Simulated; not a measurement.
# BaSiGe: properties of a relaxed candidate

Aim: for this structure of BaSiGe, fit an equation of state.

Method: DFT PBE, scalar-relativistic, plane waves, PAW.

1 further run of the same task is left out (set aside as unsound or not needed).

## Step 1: The starting structure

Symmetry: P-6m2, No. 187, hexagonal system. Conventional cell: a = 4.379 Å, b = 4.379 Å, c = 4.931 Å, α = 90.00°, β = 90.00°, γ = 120.00°. Ba (site symmetry -6m2) is surrounded by 6 Si at 3.53 Å and 6 Ge at 3.53 Å. Si (site symmetry -6m2) is surrounded by 3 Ge at 2.53 Å and 6 Ba at 3.53 Å. 

Structure file:

```
Ba Si Ge
1.0
     4.37877    0.00000    0.00000
    -2.18938    3.79212    0.00000
     0.00000    0.00000    4.93115
Ba Si Ge
1 1 1
Direct
  0.33333 0.66667 0.00000
  0.66667 0.33333 0.50000
  0.00000 0.00000 0.50000
```

The cell was relaxed beforehand at this level, from a database cell with other species swapped in; it needn't be the stable form of this composition. At a tolerance of 0.05 Å it has space group P-6m2 (No. 187); it has 27.29 Å³/atom, an uncorrected energy of -0.39 eV/atom over the elements and, on its mesh, gap none (metal).

## Step 2: Point at V/V0 = 0.97

The input, input.yaml:

```yaml
crystal:
  lattice:
    - [4.3345354946, 0.0, 0.0]
    - [-2.1672677473, 3.7538178519, 0.0]
    - [0.0, 0.0, 4.8813363998]
  atoms:
    - { symbol: Ba, position: [0.3333333333, 0.6666666667, 0.0] }
    - { symbol: Si, position: [0.6666666667, 0.3333333333, 0.5] }
    - { symbol: Ge, position: [0.0, 0.0, 0.5] }
basis:
  ecutwfc: 420
kpoints:
  mp_grid: { grid: [12, 12, 10] }
hamiltonian:
  xc: pbe
scf:
  occupations: { method: gaussian, width: 0.1 }
output:
  forces: true
  stress: true
  eigenvalues: true
relax:
  adjacent_minimum: "off"
  f_tol: 0.01
  max_steps: 30
  cell: { stress_tol: 0.1, fix: [volume] }
```

Started as:

```
> dft run input.yaml --threads 1 --pin off --max-ram 2560MiB --backend cpu --events-out ev --progress --plain --runs-dir out
```

The log of the run (excerpt; [...] marks lines left out):

```text
Warning: RAYON_NUM_THREADS=1 ignored (pool sized by the plan → 1); use --threads N
[...]
Pseudopotentials: kind: paw
Pseudopotential: Ba, paw, valence charge 10, recommended cutoff 420 eV (normal), Ba.paw
Pseudopotential: Si, paw, valence charge 4, recommended cutoff 420 eV (normal), Si.paw
Pseudopotential: Ge, paw, valence charge 14, recommended cutoff 420 eV (normal), Ge.paw
Functional definition: PBE
[...]
Crystal: 3 atoms, lattice volume = 79.425 Å³
Basis set: ecut = 420 eV, 1523 PW (Γ), exchange–correlation on 60×60×72 points (8 copies of the dense FFT grid, shifted against one another)
Bands: 18, of which v1, the nominal top of the filled ones, is band 14 counted from 1 (13 counted from 0)
Symmetry: 12 space group operations
[...]
--- Band table (eV; the first three rows and the last of 114) ---
  k-point 0: bands = ["-18.5552", "-15.3950", "-15.3950", "-15.3301", "-15.3301", "-15.3255", "-3.9453", "-3.5954", "-3.5954", "-1.8784", "6.8610", "6.8610", "6.8756", "7.2409", "8.9321", "11.0020", "11.0020", "13.0478"]
[...]
--- Relaxed structure (1 steps of the walk, 1 accepted, 1 SCFs on fresh bases) ---
  F+E_penalty+E_count = -10881.49961478 eV   max|allowed force component| = 2.785e-16 eV/Å   (the final SCF, on the basis selected at the relaxed cell)
  cell:  # Å, volume = 79.4245 Å³
    - [4.334535494583288, 0.0, 0.0]
    - [-2.167267747291644, 3.753817851914473, 0.0]
    - [0.0, 0.0, 4.8813363998]
  atoms:
    - { symbol: Ba, position: [0.33333333333333326, 0.6666666666666665, 0.0] }
    - { symbol: Si, position: [0.6666666666666665, 0.33333333333333326, 0.5] }
    - { symbol: Ge, position: [0.0, 0.0, 0.5] }
```

Wall time 28 s (1 thread of Intel Xeon Platinum 8375C at 2.90GHz (Ice Lake), shared host); peak memory 0.61 GiB.

Step by step:

| step | E - E(step 1) (eV/cell) | largest force component (eV/Å) | pressure (GPa) | volume (Å³) |
| --- | --- | --- | --- | --- |
| 1 | 0.0000 | 0.0000 | 1.34 | 79.42 |
| 2 | 0.0000 | 0.0000 | 1.34 | 79.42 |

Step 1 is the start. Step 2 repeats the geometry before it on a plane-wave basis chosen anew for that cell, so its energy need not be comparable with the rows above.

|  | before | after | change |
| --- | --- | --- | --- |
| a (Å) | 4.335 | 4.335 | 0.0 % |
| b (Å) | 4.335 | 4.335 | 0.0 % |
| c (Å) | 4.881 | 4.881 | 0.0 % |
| volume (Å³/atom) | 26.47 | 26.47 | 0.0 % |
| shortest distance (Å) | 2.503 | 2.503 | 0.0 % |
| space group (0.01 Å) | P-6m2 | P-6m2 | same |

The run keeps the 12 symmetry operations of the start, so it could not have lowered the symmetry.

## Step 3: Point at V/V0 = 1.03

Edit input.yaml of step 2 so:

```diff
@@ -2,5 +2,5 @@
   lattice:
-    - [4.3345354946, 0.0, 0.0]
-    - [-2.1672677473, 3.7538178519, 0.0]
-    - [0.0, 0.0, 4.8813363998]
+    - [4.422125467, 0.0, 0.0]
+    - [-2.2110627335, 3.8296729932, 0.0]
+    - [0.0, 0.0, 4.9799758321]
   atoms:
@@ -21,2 +21,6 @@
   eigenvalues: true
+  write_density: true
+  write_potential: true
+  elf: true
+  volumetric_format: npy
 relax:
```

Started as:

```
> dft run input.yaml --threads 1 --pin off --max-ram 2560MiB --backend cpu --events-out ev --progress --plain --runs-dir out
```

The log of the run (excerpt; [...] marks lines left out):

```text
[...]
relax step   2: F+E_penalty+E_count = -10881.50013357 eV  Δ(F+E_penalty+E_count) = -3.758e-9 eV  max|allowed force component| = 2.847e-16 eV/Å  Δτ_max = 0.0000 Å  P = -1.176 GPa  Ω = 84.337 Å³  fix = [volume]  reactions: volume -1.176 GPa  stress off target by 5.89e-2 GPa on what of the [...]
SCF converged after 5 iterations
Free energy (F): -10881.500134 eV
[...]
E sigma→0 (E₀):  -10881.496249 eV
[...]
  F+E_penalty+E_count = -10881.50013357 eV   max|allowed force component| = 2.847e-16 eV/Å   (the final SCF, on the basis selected at the relaxed cell)
  cell:  # Å, volume = 84.3374 Å³
    - [4.422125467032259, 0.0, 0.0]
    - [-2.2110627335161297, 3.8296729931720623, 0.0]
    - [0.0, 0.0, 4.9799758321]
  atoms:
    - { symbol: Ba, position: [0.3333333333333333, 0.6666666666666666, 0.0] }
    - { symbol: Si, position: [0.6666666666666666, 0.3333333333333333, 0.5000000000000001] }
    - { symbol: Ge, position: [0.0, 0.0, 0.5000000000000001] }
```

Run time: 32 s. Hardware: 1 thread of Intel Xeon Platinum 8375C at 2.90GHz (Ice Lake), shared host; peak memory 0.57 GiB.

Density in a lattice plane of the grid's cell (edges 4.42 and 4.42 Å, at 0.500 of the third edge), which holds Si and Ge.

Ten even steps from ' ' (0.04 e/Å³) to '@' (50.38 e/Å³):
```
++::                                      ..--++
..                                          ..::
                                                
                                                
                                                
                                                
                                                
                                                
                                                
                                                
                                                
                                                
                                                
                                                
                                                
                                                
                                                
..::..                                          
++++--..                                      ::
@@**::                                      ::**
```
Columns run along the first of these edges and rows up along the second, over one cell in 24 and 20 even steps from the bottom left corner. Atoms in the plane (fractional): Si at (0.67, 0.33), Ge at (0.00, 0.00).

ELF in the same plane.

Ten even steps from ' ' (0.01) to '@' (0.78):
```
    ..--==++++++++============++++++++==--..    
..::--==++++++==--------------==++++====--..    
--====++++==----::::::::::::--==++++======--::::
==++++++==--::::..........::--==++++++++========
++++++==--::..............::--==++++**++++++++++
**++==--::......    ......::--==++**############
**++--::::....      ....::--==++**##%%@@@@%%%%##
**++--::......  ......::--==++##%%@@@@@@@@@@%%##
**++--::............::--==**##%%@@@@@@@@@@@@%%##
**++--::::......::::--++**##%%%%%%####%%%%%%%%##
**++----::::::::--==++**######**++++++++**##%%##
**++==--------====++**##%%##++====++====**##%%##
**++++++++++++++**##%%%%%%**==++****==++##%%%%##
****++++++++++**##%%@@@@##++++++**++++##@@@@%%##
++++======++**##%%@@@@@@##++======++##@@@@@@%%##
==========++++##%%@@@@@@%%**++++**%%@@@@@@%%**++
--::::--====++##%%@@@@@@%%##**##%%@@@@@@%%**++==
..    ..--==++##%%%%@@%%%%%%%%%%%%%%%%##**++==::
      ..--==++########################**++--..  
::    ::==++++**********************++++==::    
```
Columns run along the first of these edges and rows up along the second, over one cell in 24 and 20 even steps from the bottom left corner. Atoms in the plane (fractional): Si at (0.67, 0.33), Ge at (0.00, 0.00).

Both are smooth fields of the valence electrons: close to the nuclei they are not physical.

Outside the cores ELF peaks at 0.88 beside Si, off the lines to its neighbours, 1.1 Å from Si; 0.79 on the Si–Ge line, 0.9 Å from Si; 0.74 beside Ge, off the lines to its neighbours, 1.3 Å from Ge.

## Step 4: Changing settings: ecutwfc 450 eV, mp_grid.grid [15, 15, 12], dispersion d3bjatm

Edit input.yaml of step 3 so:

```diff
@@ -10,7 +10,8 @@
 basis:
-  ecutwfc: 420
+  ecutwfc: "450 eV"
 kpoints:
-  mp_grid: { grid: [12, 12, 10] }
+  mp_grid: { grid: [15, 15, 12] }
 hamiltonian:
   xc: pbe
+  dispersion: d3bjatm
 scf:
@@ -19,8 +20,4 @@
   forces: true
+  eigenvalues: true
   stress: true
-  eigenvalues: true
-  write_density: true
-  write_potential: true
-  elf: true
-  volumetric_format: npy
 relax:
```

Started as:

```
> dft run input.yaml --threads 1 --pin off --max-ram 2560MiB --backend cpu --events-out ev --progress --plain --runs-dir out
```

The log of the run (excerpt; [...] marks lines left out):

```text
Warning: RAYON_NUM_THREADS=1 ignored (pool sized by the plan → 1); use --threads N
[...]
[... 5 set-up lines as earlier in the session ...]
[...]
Crystal: 3 atoms, lattice volume = 84.337 Å³
[...]
  cell:  # Å, volume = 84.3374 Å³
    - [4.416834110848227, -2.940813008026789e-19, -9.802710026756011e-20]
    - [-2.2084170554241136, 3.8250905442962186, 4.9013550133780953e-20]
    - [-1.1039320206147638e-19, 1.166432968240013e-33, 4.991914976457909]
  atoms:
    - { symbol: Ba, position: [0.33333333333333337, 0.6666666666666667, 2.654397305660467e-35] }
    - { symbol: Si, position: [0.6666666666666667, 0.33333333333333337, 0.5] }
    - { symbol: Ge, position: [-6.921310737641629e-35, -8.716876287408972e-34, 0.5] }
```

Run time: 78 s. Hardware: 1 thread of Intel Xeon Platinum 8375C at 2.90GHz (Ice Lake), shared host; peak memory 0.69 GiB.

```
    run     ending                                     energy change  pressure (GPa)  gap (eV)  force (eV/Å)  cycles  time
 step 3  converged                                                 0            -1.2      0.00          0.00       -  32 s
variant  converged  -282.3 meV/atom (offset of the dispersion model)            -2.7      0.00          0.00       -  78 s
```

Changing the cutoff, k-point mesh and dispersion term moves the energy by -282.3 meV/atom, and the pressure goes from -1.2 to -2.7 GPa. More than one kind of setting changed, and this run alone doesn't tell their shares apart.

(Continued in part 2 of 3.)
